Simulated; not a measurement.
**HgTe: stress in a strained cell**

HgTe is deformed so: zz strain of +1 %. What stress and forces result, by LAPW, PAW and all-electron datasets made for the crystal?

Program: an electronic-structure code. Level of theory: DFT LDA, scalar-relativistic. These are calculated values, not measurements.

### Step 1. The starting structure

Symmetry: F-43m, No. 216, cubic system. Conventional cell: a = 6.447 Å, b = 6.447 Å, c = 6.447 Å, α = 90.00°, β = 90.00°, γ = 90.00°. Around Hg (site symmetry -43m) lie 4 Te at 2.79 Å. Te (site symmetry -43m) has 4 Hg at 2.79 Å as nearest neighbours.

Structure file:

```cif
data_structure
_symmetry_space_group_name_H-M 'P 1'
_symmetry_Int_Tables_number 1
_cell_length_a 4.5587
_cell_length_b 4.5587
_cell_length_c 4.5587
_cell_angle_alpha 60.000
_cell_angle_beta 60.000
_cell_angle_gamma 60.000
_cell_volume 66.99
loop_
_atom_site_label
_atom_site_type_symbol
_atom_site_fract_x
_atom_site_fract_y
_atom_site_fract_z
_atom_site_occupancy
Hg1 Hg 0.00000 0.00000 0.00000 1
Te1 Te 0.75000 0.75000 0.75000 1
```

Atoms are numbered in the order of the input: Hg1, Te2.

### Step 2. After the deformation

Space group F-43m before, I-4m2 after.

### Step 3. All-electron LAPW

File input.yaml:

```yaml
crystal:
  lattice:
    - [0.0, 3.2235, 3.255735]
    - [3.2235, 0.0, 3.255735]
    - [3.2235, 3.2235, 0.0]
  atoms:
    - { symbol: Hg, position: [0.0, 0.0, 0.0] }
    - { symbol: Te, position: [0.75, 0.75, 0.75] }
kpoints:
  mp_grid: { grid: [11, 11, 11] }
  band_path:
    path:
      - [0.0, 0.0, 0.0]
      - [0.5, 0.0, 0.5]
      - [0.75, 0.25, 0.5]
      - [0.5, 0.5, 0.5]
      - [0.0, 0.0, 0.0]
      - [0.5, 0.5, 0.0]
      - [0.6274629938, 0.6274629938, 0.2549259876]
      - [0.3725370062, 0.3725370062, 0.7450740124]
      - [0.0, 0.0, 0.0]
    npoints: 5
scf:
  occupations: { method: fermi_dirac, width: 0.03 }
hamiltonian:
  xc: lda
  pseudopotentials: { kind: all_electron, lapw: { basis_error: 0.0005 } }
output:
  forces: true
  stress: true
  eigenvalues: true
```

The run is started by

```sh
> dft run input.yaml --threads 1 --pin off --max-ram 3072MiB --backend cpu --events-out ev --progress --plain --runs-dir out
```

Standard output (excerpt; [...] marks lines left out):

```text
LAPW: plane waves up to 8.543 Å⁻¹, error target 5.0e-4 eV per atom; small_component_spin mean_spin; Te in spheres of 1.384 Å, 24 of its electrons in bands, Dirac shells []; Hg in spheres of 1.417 Å, 44 of its electrons in bands, Dirac shells []
[...]
Pseudopotentials: kind: all_electron
Pseudopotential: Hg, LAPW, valence charge 44, Koelling and Harmon's equation, gaussian nucleus
Pseudopotential: Te, LAPW, valence charge 24, Koelling and Harmon's equation, gaussian nucleus
Functional definition: SPW92
[...]
Crystal: 2 atoms, lattice volume = 67.660 Å³
Basis set: ecut = 278.05444106845397 eV, 725 PW (Γ), exchange–correlation at level 2
Bands: 41, of which v1, the nominal top of the filled ones, is band 34 counted from 1 (33 counted from 0)
Symmetry: 8 space group operations
Space group: I-4m2 (ITA 119), of the structure as read, at distance tolerance 4.1e-5 Å
k-points: 126 of 1331 (time reversal used)
[...]
SCF iter   1: F=—  HF=-718271.273852 eV  |F-HF|=—  |Δ(HF+E_count)|=         —  Δρ=1.78e-2  dr2=3.63e-1  ethr=5.33e-4  ⟨swp⟩=2.7  Hψ=32192  notcnv=0
[...]
the basis was enlarged: its passes take 141.3 KiB over the memory plan, 1 of 1 planned eigensolver slots
[...]
SCF iter   7: F=-718271.047531 eV  HF=-718271.047531 eV  |F-HF|=1.51e-9  |Δ(HF+E_count)|=   1.44e-7  Δρ=3.38e-6  dr2=3.76e-9  ethr=2.13e-10  ⟨swp⟩=2.2  Hψ=15021  notcnv=0
[...]
NSCF: frozen V_eff on 41 k-points
SCF converged after 7 iterations
Free energy (F): -718271.047531 eV
[...]
E sigma→0 (E₀):  -718271.047463 eV
Entropy (-TS):   -0.000137 eV (-0.068 meV/atom)
Fermi energy:    10.504844 eV
[...]
--- Forces (eV/Å), atoms counted from 1 ---
  atom   1  Hg     0.00000000    -0.00000000    -0.00000000
  atom   2  Te    -0.00000000     0.00000000     0.00000000
[...]
--- Stress (GPa, compression-positive) ---
       -0.646593       0.000000      -0.000000
        0.000000      -0.646593       0.000000
       -0.000000       0.000000      -0.821854
  P = ⅓ Tr σ = -0.7050 GPa (-7.050 kbar)
--- Band table (eV; the first three rows and the last of 126) ---
[...]
```

Run time: 60 s. Hardware: 1 thread of Intel Xeon 6975P-C (Granite Rapids), shared host; peak memory 0.75 GiB.

In short: pressure -0.71 GPa; no gap.

### Step 4. PAW on the default files

File input.yaml:

```yaml
crystal:
  lattice:
    - [0.0, 3.2235, 3.255735]
    - [3.2235, 0.0, 3.255735]
    - [3.2235, 3.2235, 0.0]
  atoms:
    - { symbol: Hg, position: [0.0, 0.0, 0.0] }
    - { symbol: Te, position: [0.75, 0.75, 0.75] }
kpoints:
  mp_grid: { grid: [11, 11, 11] }
scf:
  occupations: { method: fermi_dirac, width: 0.03 }
hamiltonian:
  xc: lda
  pseudopotentials: { kind: paw }
output:
  forces: true
  stress: true
  eigenvalues: true
  efg: { contact_densities: true }
```

The run is started by

```sh
> dft run input.yaml --threads 1 --pin off --max-ram 3072MiB --backend cpu --events-out ev --progress --plain --runs-dir out
```

Standard output (excerpt; [...] marks lines left out):

```text
Te, Hg: output.efg is read without spin–orbit coupling, which moves field gradients at and beside such atoms by some per cent and up to a factor of two; PAW files take it under magnetization.noncollinear and magnetization.spin_orbit
[...]
Pseudopotentials: kind: paw
Pseudopotential: Hg, paw, valence charge 20, recommended cutoff 420 eV (normal)
Pseudopotential: Te, paw, valence charge 16, recommended cutoff 420 eV (normal)
Functional definition: SPW92
[...]
Crystal: 2 atoms, lattice volume = 67.660 Å³
Basis set: ecut = 420 eV, 1363 PW (Γ)
Bands: 22, of which v1, the nominal top of the filled ones, is band 18 counted from 1 (17 counted from 0)
Symmetry: 8 space group operations
Space group: I-4m2 (ITA 119), of the structure as read, at distance tolerance 4.1e-5 Å
k-points: 126 of 1331 (time reversal used)
[...]
Free energy (F): -20349.886017 eV
[...]
E sigma→0 (E₀):  -20349.885949 eV
Entropy (-TS):   -0.000137 eV (-0.068 meV/atom)
Fermi energy:    8.401383 eV
[...]
--- Forces (eV/Å), atoms counted from 1 ---
  atom   1  Hg    -0.00000000     0.00000000     0.00000000
  atom   2  Te     0.00000000     0.00000000     0.00000000
[...]
--- Stress (GPa, compression-positive) ---
       -0.657980       0.000000       0.000000
        0.000000      -0.657980       0.000000
        0.000000       0.000000      -0.833331
  P = ⅓ Tr σ = -0.7164 GPa (-7.164 kbar)
--- PAW observables at the nuclei: V_zz in 10²¹ V/m², potentials from the cell's mean, atoms counted from 1 ---
  atom   1  Hg V_zz =    -0.529701   η = 0.0000   by run symmetry: allowed
            electrostatic potential = -16788.623505 V   contact ρ = 14075394.653493 e/Å³
  atom   2  Te V_zz =    +0.518834   η = 0.0000   by run symmetry: allowed
            electrostatic potential = -8647.404997 V   contact ρ = 1462960.598181 e/Å³
--- Band table (eV; the first three rows and the last of 126) ---
[... band rows left out ...]
[...]
```

It took 9.6 s on 1 thread of Intel Xeon 6975P-C (Granite Rapids), shared host; peak memory 0.55 GiB.

In short: pressure -0.72 GPa; no gap; Vzz Hg1 -0.53 (η = 0.00), Te2 0.52 (η = 0.00) (10²¹ V/m²).

### Step 5. Datasets made for this crystal

Changes to input.yaml since step 4:

```diff
@@ -14,3 +14,3 @@
   xc: lda
-  pseudopotentials: { kind: paw }
+  pseudopotentials: { kind: all_electron, datasets: crystal }
 output:
```

The run is started by

```sh
> dft run input.yaml --threads 1 --pin off --max-ram 3072MiB --backend cpu --events-out ev --progress --plain --runs-dir out
```

Standard output (excerpt; [...] marks lines left out):

```text
[...]
Te, Hg: output.efg is read without spin–orbit coupling, which moves field gradients at and beside such atoms by some per cent and up to a factor of two; PAW files take it under magnetization.noncollinear and magnetization.spin_orbit
[...]
Pseudopotentials: kind: all_electron
Pseudopotential: Hg, paw, valence charge 20, recommended cutoff 240 eV (normal), Koelling and Harmon's equation, gaussian nucleus
Pseudopotential: Te, paw, valence charge 16, recommended cutoff 240 eV (normal), Koelling and Harmon's equation, gaussian nucleus
Functional definition: SPW92
[...]
Crystal: 2 atoms, lattice volume = 67.660 Å³
Basis set: ecut = 240 eV, 545 PW (Γ)
Bands: 13, of which v1, the nominal top of the filled ones, is band 9 counted from 1 (8 counted from 0)
Symmetry: 8 space group operations
Space group: I-4m2 (ITA 119), of the structure as read, at distance tolerance 4.1e-5 Å
[...]
  atom   1  Hg     0.00000000     0.00000000     0.00000000
  atom   2  Te     0.00000000     0.00000000     0.00000000
[...]
--- Stress (GPa, compression-positive) ---
       -0.646664       0.000000       0.000000
        0.000000      -0.646664       0.000000
        0.000000       0.000000      -0.821925
  P = ⅓ Tr σ = -0.7051 GPa (-7.051 kbar)
  It holds what live shells' own plane waves past their cutoff add
--- PAW observables at the nuclei: V_zz in 10²¹ V/m², potentials from the cell's mean, atoms counted from 1 ---
  atom   1  Hg V_zz =    -0.519093   η = 0.0000   by run symmetry: allowed
            electrostatic potential = -16781.825058 V   contact ρ = 14066158.447485 e/Å³
  atom   2  Te V_zz =    +0.508232   η = 0.0000   by run symmetry: allowed
            electrostatic potential = -8643.217370 V   contact ρ = 1462765.557070 e/Å³
--- Band table (eV; the first three rows and the last of 126) ---
  k-point 0: bands = ["-1.5917", "3.1423", "3.1446", "3.1446", "3.6718", "3.6792", "9.5393", "10.4454", "10.4809", "10.4809", "14.6618"]
[...]
```

It took 12 s on 1 thread of Intel Xeon 6975P-C (Granite Rapids), shared host; peak memory 0.75 GiB.

Result: pressure -0.71 GPa; no gap; Vzz Hg1 -0.52 (η = 0.00), Te2 0.51 (η = 0.00) (10²¹ V/m²).

### Step 6. Stress and forces compared

Stress (GPa, compression positive):

| method | xx | yy | zz | yz | xz | xy |
| --- | --- | --- | --- | --- | --- | --- |
| LAPW | -0.65 | -0.65 | -0.82 | 0.00 | 0.00 | 0.00 |
| PAW | -0.66 | -0.66 | -0.83 | 0.00 | 0.00 | 0.00 |
| crystal datasets | -0.65 | -0.65 | -0.82 | 0.00 | 0.00 | 0.00 |

| method | pressure (GPa) | Vzz Hg1 (10²¹ V/m²) | Vzz Te2 (10²¹ V/m²) | SCF cycles, all passes |
| --- | --- | --- | --- | --- |
| LAPW | -0.71 | – | – | 7 |
| PAW | -0.72 | -0.53 | 0.52 | 6 |
| crystal datasets | -0.71 | -0.52 | 0.51 | 8 |

### Step 7. What came out

| quantity | value |
| --- | --- |
| pressure | LAPW -0.71, PAW -0.72, crystal datasets -0.71 GPa |
| largest shear or deviatoric stress (LAPW) | 0.12 GPa |

In words: The largest part of the stress beyond the pressure is 0.12 GPa in size, in the zz component; the atoms are carried along and not relaxed. No run of the undeformed cell stands beside it, so the pressure holds what the given cell had before the change. PAW: stress within 0.01 GPa of LAPW. Crystal datasets: stress within 0.01 GPa of LAPW. Spin-orbit coupling is left out, though the cell holds Hg; in elements this heavy it can shift bands and gaps by tenths of an eV.
